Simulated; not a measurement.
# Zn2SeS: altered inputs and their outcomes

The task, for Zn2SeS: make a base run at the listed cell, then alter the input in ways that users do by mistake, and trace each outcome to its cause.

Computed with an electronic-structure code (DFT PBE, scalar-relativistic, plane waves, PAW, unless a step's input says otherwise).

## (1) Starting point

It takes space group R3m (No. 160, trigonal). The conventional cell has a = 3.907 Å, b = 3.907 Å, c = 19.151 Å, α = 90.00°, β = 90.00°, γ = 120.00°. Zn (site symmetry 3m) is surrounded by 1 S at 2.33 Å and 3 Se at 2.42 Å. Around Zn (site symmetry 3m) lie 3 S at 2.37 Å and 1 Se at 2.45 Å. Se (site symmetry 3m) is surrounded by 4 Zn at 2.42 to 2.45 Å. S (site symmetry 3m) has 4 Zn at 2.33 to 2.37 Å as nearest neighbours.

Structure file:

```
CELL_PARAMETERS angstrom
1.95375 1.12800 6.38365
-1.95375 1.12800 6.38365
0.00000 -2.25600 6.38365
ATOMIC_POSITIONS crystal
Zn 0.00374 0.00374 0.00374
Zn 0.49638 0.49638 0.49638
Se 0.62453 0.62453 0.62453
S 0.12535 0.12535 0.12535
```

The structure comes from the Materials Project (structure only); it is used as listed.

## (2) A first look at the start

Contents of input.yaml:

```yaml
crystal:
  lattice:
    - [1.9537496344, 1.1279978773, 6.383653157]
    - [-1.9537496344, 1.1279978773, 6.383653157]
    - [0.0, -2.2559957547, 6.383653157]
  atoms:
    - { symbol: Zn, position: [0.00374386, 0.00374386, 0.00374386] }
    - { symbol: Zn, position: [0.49637739, 0.49637739, 0.49637739] }
    - { symbol: Se, position: [0.62452694, 0.62452694, 0.62452694] }
    - { symbol: S, position: [0.12535081, 0.12535081, 0.12535081] }
basis:
  ecutwfc: 420
kpoints:
  mp_grid: { grid: [6, 6, 6] }
hamiltonian:
  xc: pbe
scf:
  occupations: { method: gaussian, width: 0.1 }
output:
  forces: true
  stress: true
  eigenvalues: true
```

Standard output:

```text
Warning: RAYON_NUM_THREADS=2 ignored (pool sized by the plan → 2); use --threads N
basis.fft_grid_basis auto: the FFT boxes are laid along the combinations [[1, 0, -1], [0, 1, -1], [0, 0, 1]] of the cell's own vectors, 3.907, 3.907 and 6.771 Å long. The dense box has 27×27×48 points. Along the cell's own vectors, as sized, it would have 48×48×48, 3.16 times as many. Of the 6 symmetry operations that the crystal satisfies within crystal.symmetry.tolerance (time reversal apart; of a slab, those that keep its plane) the dense box along the cell's own vectors carries 6, and the one as laid loses 4 of those. basis.fft_grid_basis: typed keeps the cell's own vectors: state it where this run's energies or levels are differenced outside the engine with another run's, or held beside a run that keeps those vectors.
Engine: dft, aarch64-unknown-linux-gnu
Pseudopotentials: kind: paw
Pseudopotential: Zn, paw, valence charge 12, recommended cutoff 420 eV (normal), Zn.paw
Pseudopotential: Se, paw, valence charge 16, recommended cutoff 420 eV (normal), Se.paw
Pseudopotential: S, paw, valence charge 6, recommended cutoff 420 eV (normal), S.paw
Functional definition: PBE
  parameter kappa = 0.804
  parameter beta = 0.06672455060314922
  exchange = pbe_x(kappa = kappa, mu = beta*pi^2/3)
  correlation = pbe_c(beta = beta)
Crystal: 4 atoms, lattice volume = 84.411 Å³
Basis set: ecut = 420 eV, 1701 PW (Γ), FFT grids on a1−a3, a2−a3, a3, exchange–correlation on 54×54×96 points (8 copies of the dense FFT grid, shifted against one another)
Bands: 28, of which v1, the nominal top of the filled ones, is band 23 counted from 1 (22 counted from 0)
Symmetry: 6 space group operations
Space group: R3m (ITA 160), of the structure as read, at distance tolerance 4.4e-5 Å
k-points: 32 of 216 (time reversal used)
Non-local potential: Zn, projectors of the file, l = 0: 2, l = 1: 2, l = 2: 3, l = 3: 1
Non-local potential: Se, projectors of the file, l = 0: 2, l = 1: 2, l = 2: 3, l = 3: 1
Non-local potential: S, projectors of the file, l = 0: 2, l = 1: 2, l = 2: 2
PAW form: soft (Blöchl's): semilocal exchange-correlation on the pseudo side does not see the compensation charge
PAW one-centre angular grid: Zn, 590 points (default); XC on 64 Gauss nodes
PAW one-centre angular grid: Se, 590 points (default); XC on 64 Gauss nodes
PAW one-centre angular grid: S, 110 points (default); XC on 64 Gauss nodes
Initial density: superposition of atomic densities (neutral atoms: chi_scale 0, normalization atom), corrected by the library's trained network
Initial wavefunctions: pseudopotential atomic-orbital guess
Functional: x = pbe(κ = 0.804, μ = 0.2195149727645171), c = pbe(β = 0.06672455060314922)
SCF iter   1: F=—  HF=-13012.196430 eV  |F-HF|=—  |Δ(HF+E_count)|=         —  Δρ=6.77e-4  dr2=5.98e-4  ethr=1.77e-3  ⟨swp⟩=5.2  Hψ=3970  notcnv=0
preconditioner: auto → Resta (q_TF=auto, 2.466 Å⁻¹)  ε∞=5.9  [insulator: Δε(μ)=1.486 eV  Ē_g=10.922 eV  σ=0.100 eV  W_gap=1.00  n_scr=22 (ndim 8)  ℏωp=24.2 eV  f_vac=0.070  D(μ)=0.00/eV (n_scr^D=0)  ε∞_Penn≈5.9]
SCF iter   2: F=—  HF=-13012.196274 eV  |F-HF|=—  |Δ(HF+E_count)|=   1.56e-4  Δρ=4.66e-4  dr2=2.53e-4  ethr=1.30e-6  ⟨swp⟩=2.0  Hψ=1888  notcnv=0
SCF iter   3: F=—  HF=-13012.196331 eV  |F-HF|=—  |Δ(HF+E_count)|=   5.73e-5  Δρ=3.25e-4  dr2=4.75e-5  ethr=5.50e-7  ⟨swp⟩=2.0  Hψ=1600  notcnv=0
automatic band count: iteration 3 solves 27 bands in place of 28: the levels show a gap, and the empty bands left out lie too high to hold charge; the band table lists the bands solved (type scf.n_extra_bands for more)
SCF iter   4: F=—  HF=-13012.196280 eV  |F-HF|=—  |Δ(HF+E_count)|=   5.05e-5  Δρ=9.60e-5  dr2=8.40e-6  ethr=1.03e-7  ⟨swp⟩=2.0  Hψ=1600  notcnv=0
SCF iter   5: F=—  HF=-13012.196307 eV  |F-HF|=—  |Δ(HF+E_count)|=   2.64e-5  Δρ=5.31e-5  dr2=2.31e-6  ethr=1.83e-8  ⟨swp⟩=2.0  Hψ=1600  notcnv=0
SCF iter   6: F=—  HF=-13012.196307 eV  |F-HF|=—  |Δ(HF+E_count)|=   5.63e-7  Δρ=1.74e-5  dr2=5.77e-7  ethr=5.02e-9  ⟨swp⟩=2.0  Hψ=1376  notcnv=0
SCF iter   7: F=-13012.196308 eV  HF=-13012.196308 eV  |F-HF|=6.21e-8  |Δ(HF+E_count)|=   3.93e-7  Δρ=6.00e-6  dr2=4.90e-8  ethr=2.17e-10  ⟨swp⟩=3.3  Hψ=3888  notcnv=0
SCF 1 converged in 7 iterations: F = -13012.196308 eV  dr2 = 4.90e-8
SCF converged after 7 iterations
Free energy (F): -13012.196308 eV
Harris-Foulkes:  -13012.196308 eV  (|F-HF|=6.21e-8)
Internal energy: -13012.196308 eV  (E = F + TS)
E sigma→0 (E₀):  -13012.196308 eV
Fermi energy:    7.307940 eV
--- Per-component energies (eV) ---
  E_band       = -374.319969
  E_kinetic    = 488.734349
  E_local      = -6651.125804  (includes V_loc(G=0)·N_el)
  E_nonlocal   = 660.934299
  E_hartree    = 2998.635559
  E_xc         = -476.080835
  E_vxc        = -290.082009  (∫ρ·V_xc dr)
  E_paw        = -6167.658048  (= ΣΔE_a)
  E_vpaw       = -580.052094  (= ΣTr[D̂ρ^β])
  E_aug_tail   = -0.001275  (compensation charges beyond the density's cutoff)
  E_ewald      = -3865.634553
  E_smearing   = -0.000000  (= −TS)
  E_closure    = -0.000000  (closes the sum)
  Σ components = -13012.196308   (vs F -13012.196308, Δ=0.00e0)
--- Forces (eV/Å), atoms counted from 1 ---
  atom   1  Zn     0.00000000    -0.00000000     0.02466960
  atom   2  Zn     0.00000000     0.00000000    -0.01465976
  atom   3  Se     0.00000000     0.00000000    -0.04097682
  atom   4  S      0.00000000    -0.00000000     0.03098483
  max |Σ_I F_I| component: 1.78e-5 eV/Å
--- Stress (GPa, compression-positive) ---
        2.280275       0.000000       0.000000
        0.000000       2.280275      -0.000000
        0.000000      -0.000000       2.283524
  P = ⅓ Tr σ = 2.2814 GPa (22.814 kbar)
--- Band table (eV; the first three rows and the last of 32) ---
  k-point 0: bands = ["-40.2091", "-40.2044", "-40.2044", "-40.1955", "-40.1955", "-6.8345", "-5.9677", "-0.1107", "-0.1107", "-0.0706", "0.0850", "0.0850", "0.3318", "0.3318", "0.4380", "0.4380", "0.5524", "1.0977", "5.3756", "5.3756", "6.3636", "6.5612", "6.5612", "8.0500", "9.3908", "12.4489", "12.4489"]
  k-point 1: bands = ["-40.2090", "-40.2044", "-40.2044", "-40.1955", "-40.1954", "-6.6583", "-5.8836", "-0.1092", "-0.0693", "-0.0394", "0.0833", "0.1232", "0.3061", "0.3316", "0.4016", "0.4364", "0.5634", "1.3925", "4.2458", "4.9856", "5.1141", "6.0360", "6.1417", "9.3583", "10.5069", "11.9119", "12.4445"]
  k-point 2: bands = ["-40.2089", "-40.2045", "-40.2044", "-40.1955", "-40.1952", "-6.2294", "-5.7448", "-0.0763", "0.0178", "0.0452", "0.0893", "0.1897", "0.2961", "0.3356", "0.3880", "0.4479", "0.6305", "1.7426", "2.9664", "3.2972", "4.6642", "5.1319", "5.4400", "10.2637", "10.7079", "11.6789", "12.8051"]
  k-point 31: bands = ["-40.2091", "-40.2044", "-40.2044", "-40.1955", "-40.1955", "-6.4548", "-6.4230", "-0.0917", "-0.0917", "-0.0515", "0.0291", "0.0867", "0.0867", "0.3141", "0.3141", "0.4291", "0.4291", "3.3050", "3.5557", "5.5331", "5.5331", "6.3234", "6.3234", "9.2584", "9.7754", "12.8297", "12.9346"]
```

Wall time 3.8 s (2 threads of an Arm CPU, shared host); peak memory 0.36 GiB.

From the probe: pressure 2.3 GPa, largest force 0.04 eV/Å, gap on this mesh 1.49 eV. By this gap the next run takes a mesh of 9×9×9 and a smearing of 0.02 eV.

## (3) Base run on a denser mesh

Edit input.yaml of step 2 so:

```diff
@@ -13,3 +13,3 @@
 kpoints:
-  mp_grid: { grid: [6, 6, 6] }
+  mp_grid: { grid: [9, 9, 9] }
 hamiltonian:
@@ -17,3 +17,3 @@
 scf:
-  occupations: { method: gaussian, width: 0.1 }
+  occupations: { method: gaussian, width: 0.02 }
 output:
@@ -22 +22,2 @@
   eigenvalues: true
+  populations: true
```

Standard output, cut to the lines that bear on the results:

```text
Warning: RAYON_NUM_THREADS=2 ignored (pool sized by the plan → 2); use --threads N
[...]
Pseudopotentials: kind: paw
Pseudopotential: Zn, paw, valence charge 12, recommended cutoff 420 eV (normal), Zn.paw
Pseudopotential: Se, paw, valence charge 16, recommended cutoff 420 eV (normal), Se.paw
Pseudopotential: S, paw, valence charge 6, recommended cutoff 420 eV (normal), S.paw
Functional definition: PBE
[...]
Crystal: 4 atoms, lattice volume = 84.411 Å³
Basis set: ecut = 420 eV, 1701 PW (Γ), FFT grids on a1−a3, a2−a3, a3, exchange–correlation on 54×54×96 points (8 copies of the dense FFT grid, shifted against one another)
Bands: 28, of which v1, the nominal top of the filled ones, is band 23 counted from 1 (22 counted from 0)
Symmetry: 6 space group operations
Space group: R3m (ITA 160), of the structure as read, at distance tolerance 4.4e-5 Å
k-points: 85 of 729 (time reversal used)
[...]
SCF converged after 7 iterations
Free energy (F): -13012.200873 eV
[...]
E sigma→0 (E₀):  -13012.200873 eV
Fermi energy:    7.304280 eV
[...]
--- Forces (eV/Å), atoms counted from 1 ---
  atom   1  Zn     0.00000000    -0.00000000     0.02411540
  atom   2  Zn     0.00000000     0.00000000    -0.01615140
  atom   3  Se     0.00000000     0.00000000    -0.03972292
  atom   4  S      0.00000000    -0.00000000     0.03177138
[...]
--- Stress (GPa, compression-positive) ---
        2.252724       0.000000       0.000000
        0.000000       2.252724      -0.000000
        0.000000      -0.000000       2.303474
  P = ⅓ Tr σ = 2.2696 GPa (22.696 kbar)
--- Band table (eV; the first three rows and the last of 85) ---
[... band rows left out ...]
[...]
--- Löwdin populations: 4 sites ---
  site symbol       q [e]
     0     Zn     10.7447
     1     Zn     10.7365
     2     Se     17.0543
     3      S      7.0702
  spilling = 0.008573 (of n_electrons = 46.000000)
```

Wall time 13 s (2 threads of an Arm CPU, shared host); peak memory 0.44 GiB.

Per atom:

```csv
atom,Löwdin electrons
Zn1,10.74
Zn2,10.74
Se3,17.05
S4,7.07
```

The Löwdin counts miss 0.39 of the 46 electrons, which the atomic orbitals do not span, so they are no charges.

Read-out: -3253.0502 eV/atom at zero smearing, pressure 2.27 GPa, largest force 0.040 eV/Å and a gap of 1.49 eV on the mesh.


## (4) Trial 1: the input is changed

Edit input.yaml of step 3 so:

```diff
@@ -18,2 +18,4 @@
   occupations: { method: gaussian, width: 0.02 }
+  max_iter: 12
+  convergence: { dr2_threshold: "1e-19 eV" }
 output:
@@ -22,2 +24 @@
   eigenvalues: true
-  populations: true
```

Standard output:

```text
Warning: RAYON_NUM_THREADS=2 ignored (pool sized by the plan → 2); use --threads N
basis.fft_grid_basis auto: the FFT boxes are laid along the combinations [[1, 0, -1], [0, 1, -1], [0, 0, 1]] of the cell's own vectors, 3.907, 3.907 and 6.771 Å long. The dense box has 27×27×48 points. Along the cell's own vectors, as sized, it would have 48×48×48, 3.16 times as many. Of the 6 symmetry operations that the crystal satisfies within crystal.symmetry.tolerance (time reversal apart; of a slab, those that keep its plane) the dense box along the cell's own vectors carries 6, and the one as laid loses 4 of those. basis.fft_grid_basis: typed keeps the cell's own vectors: state it where this run's energies or levels are differenced outside the engine with another run's, or held beside a run that keeps those vectors.
Engine: dft, aarch64-unknown-linux-gnu
Pseudopotentials: kind: paw
Pseudopotential: Zn, paw, valence charge 12, recommended cutoff 420 eV (normal), Zn.paw
Pseudopotential: Se, paw, valence charge 16, recommended cutoff 420 eV (normal), Se.paw
Pseudopotential: S, paw, valence charge 6, recommended cutoff 420 eV (normal), S.paw
Functional definition: PBE
  parameter kappa = 0.804
  parameter beta = 0.06672455060314922
  exchange = pbe_x(kappa = kappa, mu = beta*pi^2/3)
  correlation = pbe_c(beta = beta)
Crystal: 4 atoms, lattice volume = 84.411 Å³
Basis set: ecut = 420 eV, 1701 PW (Γ), FFT grids on a1−a3, a2−a3, a3, exchange–correlation on 54×54×96 points (8 copies of the dense FFT grid, shifted against one another)
Bands: 28, of which v1, the nominal top of the filled ones, is band 23 counted from 1 (22 counted from 0)
Symmetry: 6 space group operations
Space group: R3m (ITA 160), of the structure as read, at distance tolerance 4.4e-5 Å
k-points: 85 of 729 (time reversal used)
Non-local potential: Zn, projectors of the file, l = 0: 2, l = 1: 2, l = 2: 3, l = 3: 1
Non-local potential: Se, projectors of the file, l = 0: 2, l = 1: 2, l = 2: 3, l = 3: 1
Non-local potential: S, projectors of the file, l = 0: 2, l = 1: 2, l = 2: 2
PAW form: soft (Blöchl's): semilocal exchange-correlation on the pseudo side does not see the compensation charge
PAW one-centre angular grid: Zn, 590 points (default); XC on 64 Gauss nodes
PAW one-centre angular grid: Se, 590 points (default); XC on 64 Gauss nodes
PAW one-centre angular grid: S, 110 points (default); XC on 64 Gauss nodes
Initial density: superposition of atomic densities (neutral atoms: chi_scale 0, normalization atom), corrected by the library's trained network
Initial wavefunctions: pseudopotential atomic-orbital guess
Functional: x = pbe(κ = 0.804, μ = 0.2195149727645171), c = pbe(β = 0.06672455060314922)
SCF iter   1: F=—  HF=-13012.201018 eV  |F-HF|=—  |Δ(HF+E_count)|=         —  Δρ=7.32e-4  dr2=6.99e-4  ethr=1.77e-3  ⟨swp⟩=6.2  Hψ=11395  notcnv=0
preconditioner: auto → Resta (q_TF=auto, 2.466 Å⁻¹)  ε∞=5.9  [insulator: Δε(μ)=1.486 eV  Ē_g=10.921 eV  σ=0.020 eV  W_gap=1.00  n_scr=22 (ndim 8)  ℏωp=24.2 eV  f_vac=0.070  D(μ)=0.00/eV (n_scr^D=0)  ε∞_Penn≈5.9]
SCF iter   2: F=—  HF=-13012.200845 eV  |F-HF|=—  |Δ(HF+E_count)|=   1.73e-4  Δρ=4.94e-4  dr2=2.89e-4  ethr=1.52e-6  ⟨swp⟩=2.0  Hψ=5032  notcnv=0  defer=3
SCF iter   3: F=—  HF=-13012.200902 eV  |F-HF|=—  |Δ(HF+E_count)|=   5.75e-5  Δρ=3.57e-4  dr2=5.66e-5  ethr=6.28e-7  ⟨swp⟩=2.0  Hψ=4250  notcnv=0
automatic band count: iteration 3 solves 27 bands in place of 28: the levels show a gap, and the empty bands left out lie too high to hold charge; the band table lists the bands solved (type scf.n_extra_bands for more)
SCF iter   4: F=—  HF=-13012.200846 eV  |F-HF|=—  |Δ(HF+E_count)|=   5.67e-5  Δρ=1.03e-4  dr2=9.58e-6  ethr=1.23e-7  ⟨swp⟩=2.0  Hψ=4250  notcnv=0
SCF iter   5: F=—  HF=-13012.200872 eV  |F-HF|=—  |Δ(HF+E_count)|=   2.65e-5  Δρ=5.66e-5  dr2=2.76e-6  ethr=2.08e-8  ⟨swp⟩=2.0  Hψ=4250  notcnv=0
SCF iter   6: F=—  HF=-13012.200873 eV  |F-HF|=—  |Δ(HF+E_count)|=   6.22e-7  Δρ=1.90e-5  dr2=6.86e-7  ethr=6.00e-9  ⟨swp⟩=2.0  Hψ=3679  notcnv=0
SCF iter   7: F=—  HF=-13012.200873 eV  |F-HF|=—  |Δ(HF+E_count)|=   4.69e-7  Δρ=6.52e-6  dr2=5.91e-8  ethr=1.49e-9  ⟨swp⟩=2.0  Hψ=3823  notcnv=0
SCF iter   8: F=—  HF=-13012.200873 eV  |F-HF|=—  |Δ(HF+E_count)|=   9.04e-8  Δρ=2.06e-6  dr2=3.64e-9  ethr=1.29e-10  ⟨swp⟩=2.0  Hψ=4250  notcnv=0
SCF iter   9: F=—  HF=-13012.200873 eV  |F-HF|=—  |Δ(HF+E_count)|=   6.90e-9  Δρ=2.62e-6  dr2=3.23e-9  ethr=7.91e-12  ⟨swp⟩=2.0  Hψ=4250  notcnv=0
SCF iter  10: F=—  HF=-13012.200873 eV  |F-HF|=—  |Δ(HF+E_count)|=   1.78e-9  Δρ=2.53e-7  dr2=6.05e-11  ethr=7.01e-12  ⟨swp⟩=1.2  Hψ=6339  notcnv=0
SCF iter  11: F=—  HF=-13012.200873 eV  |F-HF|=—  |Δ(HF+E_count)|=  1.20e-10  Δρ=6.13e-8  dr2=5.30e-12  ethr=1.00e-12  ⟨swp⟩=1.0  Hψ=6885  notcnv=0
SCF iter  12: F=—  HF=-13012.200873 eV  |F-HF|=—  |Δ(HF+E_count)|=  9.09e-12  Δρ=2.21e-8  dr2=4.12e-13  ethr=1.00e-12  ⟨swp⟩=4.4  Hψ=14522  notcnv=0
automatic band count: iteration 12 solves 28 bands in place of 27: the SCF can't look for a level among the bands left out, or has no iteration left to take one in, so it keeps every band
Error: did not converge after 12 iterations: dr2 = 4.12e-13 (threshold 1.00e-19), under the density mixer `msr1`, which `scf.mixing.algorithm: auto` chose by the deck's other keys (type `scf.mixing.algorithm: msr1` to keep it); raise `scf.max_iter`, which need not help a stalled SCF, or adjust the mixing (`scf.mixing`) or, under a smearing, its width (`scf.occupations.width`, in either direction: another width is another result); this SCF holds its density and magnetisation to the symmetry operations that it keeps, and cannot end on a state that breaks one of them: if the state sought breaks one, re-run with `crystal.symmetry.detect: false`, without `crystal.symmetry.time_reversal: true`, on a non-collinear deck whose state breaks time reversal, with `crystal.symmetry.time_reversal: false` beside it (there exact exchange or a DFT+U term alone can polarise the run; a magnetic state wants starting moments), where the deck allows it (that run may end on another state, and need not converge either); this run sums exchange and correlation on more points than the dense box has (`basis.xc_grid`), where a deck that converges on the dense box may not converge: try another level (where the key is left out runs that use forces, runs that use the stress, dielectric runs by a finite field, finite-displacement phonons, runs of phonons.displacement_patterns under a GGA or a meta-GGA, phonons by method: dfpt, dielectric runs by the response, runs on support functions, runs on PAW files under a meta-GGA or a hybrid on one, runs at kind: all_electron or under a hybrid on a GGA, runs under a text's formulas of a gradient, and runs on PAW files that evaluate rPW86 or Becke's exchange or LYP's correlation can take a finer level, which can go by the root key accuracy; a number is taken as typed), or, where it is served, `1`, the dense box, on which forces and the stress change with where the atoms sit on the grid; a lower level also moves a field's Born charges, by the response (dielectric, § Limitations, in the input reference) or by a finite field; under a meta-GGA, try another mixer (`scf.mixing.algorithm: anderson` or `broyden`); mind that the stability of the state on which such a run converges can go unchecked at the default of `scf.lower_state_search`; see `basis.xc_grid`, Limitations — the other mixer that `auto` picks from is left to try (`scf.mixing.algorithm: broyden`); it can need more iterations, either can converge an SCF that the other leaves open, and the two can end on different states; the input reference at `scf.mixing.algorithm` says more, and from which start to try it
```

Run time: 15 s. Hardware: 2 threads of an Arm CPU, shared host; peak memory 0.42 GiB.

**Diagnosis.** The run did not converge. The fault is an SCF threshold too tight for the iterations allowed. The residual can't fall so far within the iterations allowed. The cure is the default threshold.

## (5) Trial 2: the input is changed

Edit input.yaml of step 3 so:

```diff
@@ -16,2 +16,3 @@
   xc: pbe
+  functional: pbe
 scf:
@@ -22,2 +23 @@
   eigenvalues: true
-  populations: true
```

Standard output:

```text
Error: YAML parse error: error: line 17 column 3: unknown field `functional`, expected one of xc, dispersion, noncollinear_xc, pseudopotentials, hubbard, deformation_potential_offset, integrals
  --> <input>:17:3
   |
15 | hamiltonian:
16 |   xc: pbe
17 |   functional: pbe
   |   ^ unknown field `functional`, expected one of xc, dispersion, noncollinear_xc, pseudopotentials, hubbard, deformation_potential_offset, integrals
18 | scf:
19 |   occupations: { method: gaussian, width: 0.02 }
   |
```

It took 0.01 s on 2 threads, shared host; peak memory 0.05 GiB.

What went wrong: The program refused the input before any cycle. The fault is a key that the program doesn't know. The parser takes only the keys that it knows. Remedy: the key removed, its setting being given under the right name.

(Part 1 of 2 ends here.)
